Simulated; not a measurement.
# CdPbO3: what a guessed cell relaxes into, part 2 of 3

Aim: relax a trial structure of CdPbO3 and see where it ends.

DFT PBE, scalar-relativistic, plane waves, PAW. Earlier steps stand in the parts before.

**3. A loose first relaxation**

Edit input.yaml of step 2 so:

```diff
@@ -24 +24,6 @@
   eigenvalues: true
+relax:
+  adjacent_minimum: "off"
+  f_tol: 0.04
+  max_steps: 70
+  cell: { stress_tol: 0.4 }
```

Command:

```console
$ dft run input.yaml --threads 1 --pin off --max-ram 2560MiB --backend cpu --events-out ev --progress --plain --runs-dir out
```

What it wrote:

```text
Warning: RAYON_NUM_THREADS=1 ignored (pool sized by the plan → 1); use --threads N
Engine: dft, aarch64-unknown-linux-gnu
Pseudopotentials: kind: paw
Pseudopotential: Cd, paw, valence charge 20, recommended cutoff 420 eV (normal), Cd.paw
Pseudopotential: Pb, paw, valence charge 14, recommended cutoff 420 eV (normal), Pb.paw
Pseudopotential: O, paw, valence charge 6, recommended cutoff 420 eV (normal), O.paw
Functional definition: PBE
  parameter kappa = 0.804
  parameter beta = 0.06672455060314922
  exchange = pbe_x(kappa = kappa, mu = beta*pi^2/3)
  correlation = pbe_c(beta = beta)
Crystal: 5 atoms, lattice volume = 69.121 Å³
Basis set: ecut = 420 eV, 1357 PW (Γ), exchange–correlation on 60×60×60 points (8 copies of the dense FFT grid, shifted against one another)
Bands: 32, of which v1, the nominal top of the filled ones, is band 26 counted from 1 (25 counted from 0)
Symmetry: 8 space group operations
Space group: P4mm (ITA 99), of the structure as read, at distance tolerance 4.1e-5 Å
k-points: 18 of 64 (time reversal used)
Non-local potential: Cd, projectors of the file, l = 0: 3, l = 1: 2, l = 2: 2, l = 3: 1
Non-local potential: Pb, projectors of the file, l = 0: 2, l = 1: 2, l = 2: 2, l = 3: 2
Non-local potential: O, projectors of the file, l = 0: 2, l = 1: 2, l = 2: 1
PAW form: soft (Blöchl's): semilocal exchange-correlation on the pseudo side does not see the compensation charge
PAW one-centre angular grid: Cd, 590 points (default); XC on 64 Gauss nodes
PAW one-centre angular grid: Pb, 590 points (default); XC on 64 Gauss nodes
PAW one-centre angular grid: O, 110 points (default); XC on 64 Gauss nodes
Initial density: superposition of atomic densities (neutral atoms: chi_scale 0, normalization atom), corrected by the library's trained network
Initial wavefunctions: pseudopotential atomic-orbital guess
Functional: x = pbe(κ = 0.804, μ = 0.2195149727645171), c = pbe(β = 0.06672455060314922)
SCF iter   1: F=—  HF=-21856.649885 eV  |F-HF|=—  |Δ(HF+E_count)|=         —  Δρ=5.02e-3  dr2=2.44e-2  ethr=1.77e-3  ⟨swp⟩=6.9  Hψ=2526  notcnv=0
preconditioner: auto → Resta (q_TF=auto, 2.602 Å⁻¹)  ε∞=4.9  [insulator: Δε(μ)=0.249 eV  Ē_g=14.931 eV  σ=0.100 eV  W_gap=0.53  n_scr=18 (ndim 8)  ℏωp=29.6 eV  f_vac=0.005  D(μ)=0.60/eV (n_scr^D=0)  ε∞_Penn≈4.9]
SCF iter   2: F=—  HF=-21856.645826 eV  |F-HF|=—  |Δ(HF+E_count)|=   4.06e-3  Δρ=2.54e-3  dr2=7.48e-3  ethr=4.70e-5  ⟨swp⟩=2.1  Hψ=907  notcnv=0  defer=2
SCF iter   3: F=—  HF=-21856.643729 eV  |F-HF|=—  |Δ(HF+E_count)|=   2.10e-3  Δρ=4.06e-4  dr2=2.52e-4  ethr=1.44e-5  ⟨swp⟩=2.4  Hψ=823  notcnv=0  defer=2
SCF iter   4: F=—  HF=-21856.643641 eV  |F-HF|=—  |Δ(HF+E_count)|=   8.75e-5  Δρ=1.86e-4  dr2=1.83e-5  ethr=4.84e-7  ⟨swp⟩=2.3  Hψ=946  notcnv=0  defer=2
SCF iter   5: F=—  HF=-21856.643453 eV  |F-HF|=—  |Δ(HF+E_count)|=   1.88e-4  Δρ=5.12e-5  dr2=1.64e-6  ethr=3.52e-8  ⟨swp⟩=2.2  Hψ=1018  notcnv=0  defer=2
SCF iter   6: F=-21856.643453 eV  HF=-21856.643453 eV  |F-HF|=2.61e-8  |Δ(HF+E_count)|=   1.27e-7  Δρ=1.00e-5  dr2=7.50e-8  ethr=1.92e-10  ⟨swp⟩=10.5  Hψ=3562  notcnv=0
SCF 1 converged in 6 iterations: F = -21856.643453 eV  dr2 = 7.50e-8
relax step   1: F+E_penalty+E_count = -21856.64345269 eV  Δ(F+E_penalty+E_count) = +0.000e0 eV  max|allowed force component| = 8.640e0 eV/Å  Δτ_max = 0.0000 Å  P = +18.495 GPa  Ω = 69.121 Å³  (6 SCF iters, dr2 threshold 1.00e-7 eV, accepted)
Crystal: 5 atoms, lattice volume = 73.820 Å³
Basis set: ecut = 420 eV, 1401 PW (Γ), exchange–correlation on 60×60×60 points (8 copies of the dense FFT grid, shifted against one another)
Initial density: handed on by an earlier stage of this run
Initial wavefunctions: those handed on with the density
iter 1 solved again at ethr=4.16e-4 eV; its pass at ethr=3.10e-3 eV (dr2=2.16e-1 eV) is discarded
SCF iter   1: F=—  HF=-21857.859041 eV  |F-HF|=—  |Δ(HF+E_count)|=         —  Δρ=2.33e-2  dr2=2.16e-1  ethr=4.16e-4  ⟨swp⟩=1.5  Hψ=3396  notcnv=0
preconditioner: auto → LDOS  [metal: Δε(μ)=0.066 eV  Ē_g=14.601 eV  σ=0.100 eV  W_gap=0.35  n_scr=18 (ndim 8)  ℏωp=28.7 eV  f_vac=0.013  D(μ)=0.99/eV (n_scr^D=6)  β→1.0]
SCF iter   2: F=—  HF=-21857.852551 eV  |F-HF|=—  |Δ(HF+E_count)|=   6.49e-3  Δρ=1.54e-2  dr2=1.72e-1  ethr=4.16e-4  ⟨swp⟩=3.0  Hψ=1244  notcnv=0
preconditioner: auto → Resta (q_TF=auto, 2.574 Å⁻¹)  ε∞=4.8  [insulator: Δε(μ)=0.574 eV  Ē_g=14.687 eV  σ=0.100 eV  W_gap=0.51  n_scr=18 (ndim 8)  ℏωp=28.7 eV  f_vac=0.008  D(μ)=1.10/eV (n_scr^D=6)  ε∞_Penn≈4.8  β→0.5]
SCF iter   3: F=—  HF=-21857.794944 eV  |F-HF|=—  |Δ(HF+E_count)|=   5.76e-2  Δρ=4.83e-3  dr2=8.64e-3  ethr=3.30e-4  ⟨swp⟩=2.4  Hψ=1031  notcnv=0  defer=14
SCF iter   4: F=—  HF=-21857.794113 eV  |F-HF|=—  |Δ(HF+E_count)|=   8.30e-4  Δρ=1.88e-3  dr2=1.66e-3  ethr=1.66e-5  ⟨swp⟩=2.0  Hψ=687  notcnv=0  defer=14
SCF iter   5: F=—  HF=-21857.794035 eV  |F-HF|=—  |Δ(HF+E_count)|=   7.82e-5  Δρ=3.48e-4  dr2=9.75e-5  ethr=3.20e-6  ⟨swp⟩=2.3  Hψ=833  notcnv=0  defer=14
SCF iter   6: F=—  HF=-21857.793842 eV  |F-HF|=—  |Δ(HF+E_count)|=   1.93e-4  Δρ=7.07e-5  dr2=4.53e-6  ethr=1.87e-7  ⟨swp⟩=2.5  Hψ=901  notcnv=0  defer=14
SCF iter   7: F=-21857.793842 eV  HF=-21857.793842 eV  |F-HF|=4.26e-8  |Δ(HF+E_count)|=   2.51e-7  Δρ=2.39e-5  dr2=3.56e-7  ethr=9.62e-10  ⟨swp⟩=9.7  Hψ=3256  notcnv=0
SCF 2 converged in 7 iterations: F = -21857.793842 eV  dr2 = 3.56e-7
relax step   2: F+E_penalty+E_count = -21857.79384216 eV  Δ(F+E_penalty+E_count) = -1.150e0 eV  max|allowed force component| = 1.694e0 eV/Å  Δτ_max = 0.1946 Å  P = +3.189 GPa  Ω = 73.820 Å³  energy of the carried Pulay correction = -1.505e-2 eV  (7 SCF iters, dr2 threshold 5.00e-7 eV, accepted)
Crystal: 5 atoms, lattice volume = 74.733 Å³
Basis set: ecut = 420 eV, 1421 PW (Γ), exchange–correlation on 60×60×60 points (8 copies of the dense FFT grid, shifted against one another)
iter 1 solved again at ethr=4.01e-4 eV; its pass at ethr=3.10e-3 eV (dr2=2.09e-1 eV) is discarded
SCF iter   1: F=—  HF=-21857.976507 eV  |F-HF|=—  |Δ(HF+E_count)|=         —  Δρ=1.96e-2  dr2=2.10e-1  ethr=4.01e-4  ⟨swp⟩=1.8  Hψ=3259  notcnv=0
preconditioner: auto → LDOS  [insulator: Δε(μ)=0.528 eV  Ē_g=14.630 eV  σ=0.100 eV  W_gap=0.54  n_scr=18 (ndim 8)  ℏωp=28.5 eV  f_vac=0.011  D(μ)=1.12/eV (n_scr^D=6)  ε∞_Penn≈4.8  β→1.0]
SCF iter   2: F=—  HF=-21857.981772 eV  |F-HF|=—  |Δ(HF+E_count)|=   5.26e-3  Δρ=1.49e-2  dr2=2.14e-1  ethr=4.01e-4  ⟨swp⟩=3.2  Hψ=1236  notcnv=0
SCF iter   3: F=—  HF=-21857.899953 eV  |F-HF|=—  |Δ(HF+E_count)|=   8.18e-2  Δρ=1.98e-3  dr2=1.45e-3  ethr=4.01e-4  ⟨swp⟩=2.6  Hψ=1080  notcnv=0  defer=17
SCF iter   4: F=—  HF=-21857.899949 eV  |F-HF|=—  |Δ(HF+E_count)|=   3.36e-6  Δρ=1.11e-3  dr2=8.80e-4  ethr=2.78e-6  ⟨swp⟩=2.7  Hψ=1088  notcnv=0  defer=17
SCF iter   5: F=—  HF=-21857.899721 eV  |F-HF|=—  |Δ(HF+E_count)|=   2.28e-4  Δρ=3.42e-4  dr2=1.06e-4  ethr=1.69e-6  ⟨swp⟩=2.0  Hψ=790  notcnv=0  defer=17
SCF iter   6: F=—  HF=-21857.899355 eV  |F-HF|=—  |Δ(HF+E_count)|=   3.66e-4  Δρ=1.21e-4  dr2=8.84e-6  ethr=2.04e-7  ⟨swp⟩=2.2  Hψ=921  notcnv=0  defer=17
SCF iter   7: F=—  HF=-21857.899353 eV  |F-HF|=—  |Δ(HF+E_count)|=   1.66e-6  Δρ=3.92e-5  dr2=8.62e-7  ethr=1.70e-8  ⟨swp⟩=2.9  Hψ=986  notcnv=0  defer=17
SCF iter   8: F=-21857.899353 eV  HF=-21857.899353 eV  |F-HF|=6.97e-8  |Δ(HF+E_count)|=   5.46e-8  Δρ=1.19e-5  dr2=9.01e-8  ethr=9.62e-10  ⟨swp⟩=9.9  Hψ=2754  notcnv=0
SCF 3 converged in 8 iterations: F = -21857.899353 eV  dr2 = 9.01e-8
relax step   3: F+E_penalty+E_count = -21857.89935325 eV  Δ(F+E_penalty+E_count) = -1.055e-1 eV  max|allowed force component| = 5.192e-1 eV/Å  Δτ_max = 0.1293 Å  P = +1.475 GPa  Ω = 74.733 Å³  energy of the carried Pulay correction = -1.786e-2 eV  (8 SCF iters, dr2 threshold 5.00e-7 eV, accepted)
[... from here on, the SCF cycles and remarks between the steps are left out ...]
relax step   4: F+E_penalty+E_count = -21858.06443368 eV  Δ(F+E_penalty+E_count) = -1.651e-1 eV  max|allowed force component| = 7.674e-1 eV/Å  Δτ_max = 0.1952 Å  P = +1.599 GPa  Ω = 75.245 Å³  energy of the carried Pulay correction = -1.942e-2 eV  (8 SCF iters, dr2 threshold 5.00e-7 eV, accepted)
relax step   5: F+E_penalty+E_count = -21858.30326609 eV  Δ(F+E_penalty+E_count) = -2.388e-1 eV  max|allowed force component| = 1.073e0 eV/Å  Δτ_max = 0.1955 Å  P = +3.088 GPa  Ω = 75.594 Å³  energy of the carried Pulay correction = -2.048e-2 eV  (8 SCF iters, dr2 threshold 5.00e-7 eV, accepted)
relax step   6: F+E_penalty+E_count = -21858.54506724 eV  Δ(F+E_penalty+E_count) = -2.418e-1 eV  max|allowed force component| = 1.528e0 eV/Å  Δτ_max = 0.1951 Å  P = +4.721 GPa  Ω = 76.434 Å³  energy of the carried Pulay correction = -2.300e-2 eV  (8 SCF iters, dr2 threshold 5.00e-7 eV, accepted)
relax step   7: F+E_penalty+E_count = -21858.76627918 eV  Δ(F+E_penalty+E_count) = -2.212e-1 eV  max|allowed force component| = 9.823e-1 eV/Å  Δτ_max = 0.1037 Å  P = +1.189 GPa  Ω = 78.378 Å³  energy of the carried Pulay correction = -2.873e-2 eV  (8 SCF iters, dr2 threshold 5.00e-7 eV, accepted)
relax step   8: F+E_penalty+E_count = -21858.85602790 eV  Δ(F+E_penalty+E_count) = -8.975e-2 eV  max|allowed force component| = 1.609e-1 eV/Å  Δτ_max = 0.0848 Å  P = +0.153 GPa  Ω = 79.930 Å³  energy of the carried Pulay correction = -3.320e-2 eV  (8 SCF iters, dr2 threshold 5.00e-7 eV, accepted)
relax step   9: F+E_penalty+E_count = -21858.86378461 eV  Δ(F+E_penalty+E_count) = -7.757e-3 eV  max|allowed force component| = 6.867e-2 eV/Å  Δτ_max = 0.0106 Å  P = -0.330 GPa  Ω = 80.192 Å³  energy of the carried Pulay correction = -3.395e-2 eV  (6 SCF iters, dr2 threshold 5.00e-7 eV, accepted)
relax step  10: F+E_penalty+E_count = -21858.87878654 eV  Δ(F+E_penalty+E_count) = -1.500e-2 eV  max|allowed force component| = 2.225e-1 eV/Å  Δτ_max = 0.0665 Å  P = -0.525 GPa  Ω = 79.871 Å³  energy of the carried Pulay correction = -3.304e-2 eV  (7 SCF iters, dr2 threshold 5.00e-7 eV, accepted)
relax step  11: F+E_penalty+E_count = -21858.79183421 eV  Δ(F+E_penalty+E_count) = +8.695e-2 eV  max|allowed force component| = 9.303e-1 eV/Å  Δτ_max = 0.1549 Å  P = -0.321 GPa  Ω = 77.226 Å³  energy of the carried Pulay correction = -2.535e-2 eV  (9 SCF iters, dr2 threshold 5.00e-7 eV, rejected (line search))
relax step  12: F+E_penalty+E_count = -21858.89144831 eV  Δ(F+E_penalty+E_count) = -1.266e-2 eV  max|allowed force component| = 7.364e-2 eV/Å  Δτ_max = 0.0422 Å  P = +0.268 GPa  Ω = 79.136 Å³  energy of the carried Pulay correction = -3.093e-2 eV  (9 SCF iters, accepted)
relax step  13: F+E_penalty+E_count = -21858.89140535 eV  Δ(F+E_penalty+E_count) = +4.296e-5 eV  max|allowed force component| = 2.150e-2 eV/Å  Δτ_max = 0.0082 Å  P = -0.087 GPa  Ω = 79.321 Å³  energy of the carried Pulay correction = -3.146e-2 eV  (5 SCF iters, dr2 threshold 3.39e-7 eV, accepted)
relax step  14: F+E_penalty+E_count = -21859.01125760 eV  Δ(F+E_penalty+E_count) = -1.199e-1 eV  max|allowed force component| = 3.140e-2 eV/Å  Δτ_max = 0.0000 Å  P = +1.811 GPa  Ω = 79.321 Å³  stress off target by 3.85e0 GPa  SCF on the basis re-selected at this cell (its energy is not comparable with the rows above)  (7 SCF iters)
relax step  15: F+E_penalty+E_count = -21859.06400300 eV  Δ(F+E_penalty+E_count) = -5.275e-2 eV  max|allowed force component| = 7.338e-2 eV/Å  Δτ_max = 0.0390 Å  P = +1.567 GPa  Ω = 79.774 Å³  energy of the carried Pulay correction = -1.150e-3 eV  (6 SCF iters, dr2 threshold 5.00e-7 eV, accepted)
relax step  16: F+E_penalty+E_count = -21859.12106720 eV  Δ(F+E_penalty+E_count) = -5.706e-2 eV  max|allowed force component| = 1.308e-1 eV/Å  Δτ_max = 0.0413 Å  P = +0.337 GPa  Ω = 81.186 Å³  energy of the carried Pulay correction = -5.529e-3 eV  (8 SCF iters, dr2 threshold 5.00e-7 eV, accepted)
relax step  17: F+E_penalty+E_count = -21859.13989045 eV  Δ(F+E_penalty+E_count) = -1.882e-2 eV  max|allowed force component| = 2.274e-1 eV/Å  Δτ_max = 0.0417 Å  P = -0.060 GPa  Ω = 82.106 Å³  energy of the carried Pulay correction = -8.634e-3 eV  (7 SCF iters, dr2 threshold 5.00e-7 eV, accepted)
relax step  18: F+E_penalty+E_count = -21858.83911625 eV  Δ(F+E_penalty+E_count) = +3.008e-1 eV  max|allowed force component| = 1.588e0 eV/Å  Δτ_max = 0.1583 Å  P = -4.529 GPa  Ω = 91.170 Å³  energy of the carried Pulay correction = -5.891e-2 eV  (7 SCF iters, dr2 threshold 5.00e-7 eV, rejected (line search))
relax step  19: F+E_penalty+E_count = -21859.14153822 eV  Δ(F+E_penalty+E_count) = -1.648e-3 eV  max|allowed force component| = 5.167e-2 eV/Å  Δτ_max = 0.0091 Å  P = -0.028 GPa  Ω = 82.032 Å³  energy of the carried Pulay correction = -8.379e-3 eV  (11 SCF iters, accepted)
relax step  20: F+E_penalty+E_count = -21859.14153994 eV  Δ(F+E_penalty+E_count) = -1.718e-6 eV  max|allowed force component| = 2.473e-2 eV/Å  Δτ_max = 0.0028 Å  P = -0.045 GPa  Ω = 82.035 Å³  energy of the carried Pulay correction = -8.393e-3 eV  (6 SCF iters, dr2 threshold 1.67e-7 eV, accepted)
relax step  21: F+E_penalty+E_count = -21859.18734219 eV  Δ(F+E_penalty+E_count) = -4.580e-2 eV  max|allowed force component| = 2.470e-2 eV/Å  Δτ_max = 0.0000 Å  P = +0.499 GPa  Ω = 82.035 Å³  stress off target by 1.76e0 GPa  SCF on the basis re-selected at this cell (its energy is not comparable with the rows above)  (7 SCF iters)
relax step  22: F+E_penalty+E_count = -21859.19810934 eV  Δ(F+E_penalty+E_count) = -1.077e-2 eV  max|allowed force component| = 5.743e-2 eV/Å  Δτ_max = 0.0234 Å  P = +0.433 GPa  Ω = 82.708 Å³  energy of the carried Pulay correction = -1.712e-3 eV  (7 SCF iters, dr2 threshold 5.00e-7 eV, accepted)
relax step  23: F+E_penalty+E_count = -21859.19624538 eV  Δ(F+E_penalty+E_count) = +1.864e-3 eV  max|allowed force component| = 1.194e-1 eV/Å  Δτ_max = 0.0047 Å  P = -0.530 GPa  Ω = 83.414 Å³  energy of the carried Pulay correction = -3.839e-3 eV  (7 SCF iters, dr2 threshold 5.00e-7 eV, accepted)
relax step  24: F+E_penalty+E_count = -21859.19806307 eV  Δ(F+E_penalty+E_count) = -1.818e-3 eV  max|allowed force component| = 4.397e-3 eV/Å  Δτ_max = 0.0057 Å  P = -0.001 GPa  Ω = 83.177 Å³  energy of the carried Pulay correction = -3.079e-3 eV  (6 SCF iters, dr2 threshold 5.00e-7 eV, accepted)
iter 1 solved again at ethr=1.20e-7 eV; its pass at ethr=3.10e-3 eV (dr2=6.25e-5 eV) is discarded
SCF iter   1: F=—  HF=-21859.202696 eV  |F-HF|=—  |Δ(HF+E_count)|=         —  Δρ=2.35e-4  dr2=5.81e-6  ethr=1.20e-7  ⟨swp⟩=4.0  Hψ=4047  notcnv=0
preconditioner: auto → Resta (q_TF=auto, 2.523 Å⁻¹)  ε∞=4.5  [insulator: Δε(μ)=0.468 eV  Ē_g=14.369 eV  σ=0.100 eV  W_gap=0.75  n_scr=20 (ndim 8)  ℏωp=27.0 eV  f_vac=0.126  D(μ)=0.56/eV (n_scr^D=0)  ε∞_Penn≈4.5]
SCF iter   2: F=—  HF=-21859.202745 eV  |F-HF|=—  |Δ(HF+E_count)|=   4.95e-5  Δρ=1.17e-4  dr2=1.58e-6  ethr=1.12e-8  ⟨swp⟩=2.0  Hψ=933  notcnv=0
SCF iter   3: F=—  HF=-21859.202810 eV  |F-HF|=—  |Δ(HF+E_count)|=   6.44e-5  Δρ=3.99e-5  dr2=3.93e-7  ethr=3.04e-9  ⟨swp⟩=2.1  Hψ=982  notcnv=0
SCF iter   4: F=—  HF=-21859.202814 eV  |F-HF|=—  |Δ(HF+E_count)|=   4.05e-6  Δρ=1.48e-5  dr2=1.74e-7  ethr=7.56e-10  ⟨swp⟩=2.0  Hψ=932  notcnv=0
SCF iter   5: F=—  HF=-21859.202814 eV  |F-HF|=—  |Δ(HF+E_count)|=   1.65e-8  Δρ=2.89e-6  dr2=6.74e-9  ethr=3.34e-10  ⟨swp⟩=2.0  Hψ=637  notcnv=0
SCF iter   6: F=-21859.202814 eV  HF=-21859.202814 eV  |F-HF|=8.26e-10  |Δ(HF+E_count)|=   1.41e-8  Δρ=8.90e-7  dr2=8.22e-10  ethr=6.15e-12  ⟨swp⟩=6.5  Hψ=2459  notcnv=0
SCF 25 converged in 6 iterations: F = -21859.202814 eV  dr2 = 8.22e-10
relax step  25: F+E_penalty+E_count = -21859.20281388 eV  Δ(F+E_penalty+E_count) = -4.751e-3 eV  max|allowed force component| = 5.735e-3 eV/Å  Δτ_max = 0.0000 Å  P = +0.030 GPa  Ω = 83.177 Å³  stress off target by 1.91e-1 GPa  SCF on the basis re-selected at this cell (its energy is not comparable with the rows above)  (6 SCF iters)
basis re-selected at this cell: Δ(F+E_penalty+E_count) = -4.751e-3 eV, ΔP = +0.031 GPa vs the last step (what re-selecting the basis moved, of the pressure what is left beyond the Pulay correction that the steps carried, after the strain that the cell walked since its last selection, with what the two solves' SCF thresholds leave and, on support functions, any second-order correction that the steps lacked; it is no measure of the basis error at this ecutwfc). This SCF's stress stands 1.91e-1 GPa from its target on what of the cell is left free (relax.cell.stress_tol is 4.00e-1 GPa) and its largest allowed force component is 5.74e-3 eV/Å (relax.f_tol is 4.00e-2 eV/Å): within both
SCF converged after 6 iterations
Free energy (F): -21859.202814 eV
Harris-Foulkes:  -21859.202814 eV  (|F-HF|=8.26e-10)
Internal energy: -21859.200005 eV  (E = F + TS)
E sigma→0 (E₀):  -21859.201410 eV
Entropy (-TS):   -0.002809 eV (-0.562 meV/atom)
Fermi energy:    7.302607 eV
--- Per-component energies (eV) ---
  E_band       = -555.819536
  E_kinetic    = 1315.494544
  E_local      = -6043.463532  (includes V_loc(G=0)·N_el)
  E_nonlocal   = 534.878196
  E_hartree    = 2633.128640
  E_xc         = -612.259886
  E_vxc        = -628.430590  (∫ρ·V_xc dr)
  E_paw        = -14974.520245  (= ΣΔE_a)
  E_vpaw       = -1000.561423  (= ΣTr[D̂ρ^β])
  E_aug_tail   = 0.007115  (compensation charges beyond the density's cutoff)
  E_ewald      = -4712.464838
  E_smearing   = -0.002809  (= −TS)
  E_closure    = 0.000000  (closes the sum)
  Σ components = -21859.202814   (vs F -21859.202814, Δ=0.00e0)
--- Forces (eV/Å), atoms counted from 1 ---
  atom   1  Cd     0.00000000    -0.00000000    -0.00057182
  atom   2  Pb     0.00000000    -0.00000000     0.00393596
  atom   3  O     -0.00000000     0.00000000     0.00118864
  atom   4  O      0.00000000    -0.00000000     0.00118864
  atom   5  O     -0.00000000    -0.00000000    -0.00573391
  max |Σ_I F_I| component: 7.50e-6 eV/Å
--- Stress (GPa, compression-positive) ---
       -0.050313      -0.000000       0.000000
       -0.000000      -0.050313      -0.000000
        0.000000      -0.000000       0.190651
  P = ⅓ Tr σ = 0.0300 GPa (0.300 kbar)
--- Band table (eV; the first three rows and the last of 18) ---
  k-point 0: bands = ["-93.2577", "-54.4150", "-54.3105", "-54.3105", "-10.7268", "-10.3432", "-9.8395", "-8.2776", "-8.2776", "-8.1244", "-6.8979", "-6.6850", "0.2950", "0.3954", "0.3954", "0.7988", "0.9124", "1.6585", "3.6707", "3.6707", "6.0490", "6.3892", "6.3892", "6.4876", "6.5680", "6.8593", "6.8593", "9.6316", "14.2692", "15.3885", "15.6751", "15.6751"]
  k-point 1: bands = ["-93.2577", "-54.4150", "-54.3105", "-54.3105", "-10.7240", "-10.3424", "-9.7711", "-8.2787", "-8.2787", "-8.1243", "-7.0447", "-6.6863", "0.3814", "0.3814", "0.4346", "0.7964", "0.9122", "1.6594", "3.7789", "3.7789", "5.1810", "6.3201", "6.3201", "6.5634", "6.7894", "6.7894", "7.7230", "9.7415", "13.2791", "15.7002", "15.7002", "15.7085"]
  k-point 2: bands = ["-93.2577", "-54.4150", "-54.3105", "-54.3105", "-10.7214", "-10.3417", "-9.6961", "-8.2798", "-8.2798", "-8.1243", "-7.1952", "-6.6876", "0.3677", "0.3677", "0.5798", "0.7941", "0.9120", "1.6517", "3.8975", "3.8975", "4.7932", "6.2193", "6.2193", "6.5604", "6.7407", "6.7407", "8.6793", "9.7269", "12.6170", "15.3631", "15.7214", "15.7214"]
  k-point 17: bands = ["-93.2577", "-54.4149", "-54.3111", "-54.3111", "-10.2001", "-10.2001", "-9.7060", "-8.2762", "-8.2200", "-7.4765", "-7.4765", "-7.1331", "-1.3732", "0.7585", "0.7595", "0.8543", "0.8543", "1.1197", "2.9601", "4.2538", "4.2538", "5.3016", "6.6038", "6.7523", "6.7523", "7.2542", "10.0442", "10.1834", "13.3596", "13.3596", "15.9351", "16.2073"]
--- Relaxed structure (22 steps of the walk, 20 accepted, 3 SCFs on fresh bases) ---
  F+E_penalty+E_count = -21859.20281388 eV   max|allowed force component| = 5.735e-3 eV/Å   (the final SCF, on the basis selected at the relaxed cell)
  cell:  # Å, volume = 83.1774 Å³
    - [3.9534580622465163, 0.0, 2.1236807786515093e-32]
    - [-3.86123777936638e-34, 3.9534580622465163, 0.0]
    - [2.1082448096973456e-32, 0.0, 5.321707267060808]
  atoms:
    - { symbol: Cd, position: [0.5, 0.5, 0.32885003628667225] }
    - { symbol: Pb, position: [2.2646553125820474e-34, 0.0, 0.9259327565650345] }
    - { symbol: O, position: [0.5, 0.0, 0.10178925712789082] }
    - { symbol: O, position: [3.837040021860599e-33, 0.5, 0.10178925712789082] }
    - { symbol: O, position: [-3.173443348871439e-33, 0.0, 0.5416387028925117] }
```

Run time: 3.7 min. Hardware: 1 thread of Arm Neoverse N1, shared host; peak memory 0.37 GiB.

The steps of the relaxation:

| step | E - E(step 1) (eV/cell) | largest force component (eV/Å) | pressure (GPa) | volume (Å³) |
| --- | --- | --- | --- | --- |
| 1 | 0.0000 | 8.6398 | 18.50 | 69.12 |
| 2 | -1.1504 | 1.6939 | 3.19 | 73.82 |
| 3 | -1.2559 | 0.5192 | 1.48 | 74.73 |
| 4 | -1.4210 | 0.7674 | 1.60 | 75.25 |
| 5 | -1.6598 | 1.0732 | 3.09 | 75.59 |
| 6 | -1.9016 | 1.5282 | 4.72 | 76.43 |
| 7 | -2.1228 | 0.9823 | 1.19 | 78.38 |
| 8 | -2.2126 | 0.1609 | 0.15 | 79.93 |
| 9 | -2.2203 | 0.0687 | -0.33 | 80.19 |
| 10 | -2.2353 | 0.2225 | -0.53 | 79.87 |
| 11 | -2.1484 | 0.9303 | -0.32 | 77.23 |
| 12 | -2.2480 | 0.0736 | 0.27 | 79.14 |
| 13 | -2.2480 | 0.0215 | -0.09 | 79.32 |
| 14 | -2.3678 | 0.0314 | 1.81 | 79.32 |
| 15 | -2.4205 | 0.0734 | 1.57 | 79.77 |
| 16 | -2.4776 | 0.1308 | 0.34 | 81.19 |
| 17 | -2.4964 | 0.2274 | -0.06 | 82.11 |
| 18 | -2.1957 | 1.5884 | -4.53 | 91.17 |
| 19 | -2.4981 | 0.0517 | -0.03 | 82.03 |
| 20 | -2.4981 | 0.0247 | -0.04 | 82.03 |
| 21 | -2.5439 | 0.0247 | 0.50 | 82.03 |
| 22 | -2.5547 | 0.0574 | 0.43 | 82.71 |
| 23 | -2.5528 | 0.1194 | -0.53 | 83.41 |
| 24 | -2.5546 | 0.0044 | 0.00 | 83.18 |
| 25 | -2.5594 | 0.0057 | 0.03 | 83.18 |

Step 1 is the start. Steps 14, 21, 25 each repeat the geometry before them on a plane-wave basis chosen anew, so the energy can jump there without any move. Steps 11, 18 were tried and not accepted. The walk judges its steps with a correction for the finite basis (Pulay term) that this column leaves out, so accepted steps can climb here and lower ones be refused.

|  | before | after | change |
| --- | --- | --- | --- |
| a (Å) | 4.114 | 3.953 | -3.9 % |
| b (Å) | 4.114 | 3.953 | -3.9 % |
| c (Å) | 4.084 | 5.322 | +30.3 % |
| volume (Å³/atom) | 13.82 | 16.64 | +20.3 % |
| shortest distance (Å) | 1.845 | 2.045 | +10.8 % |
| space group (0.01 Å) | P4mm | P4mm | same |


Forces and stress were held to the start's 8 operations: a distortion of lower symmetry was not tested.

[end of part 2 of 3]
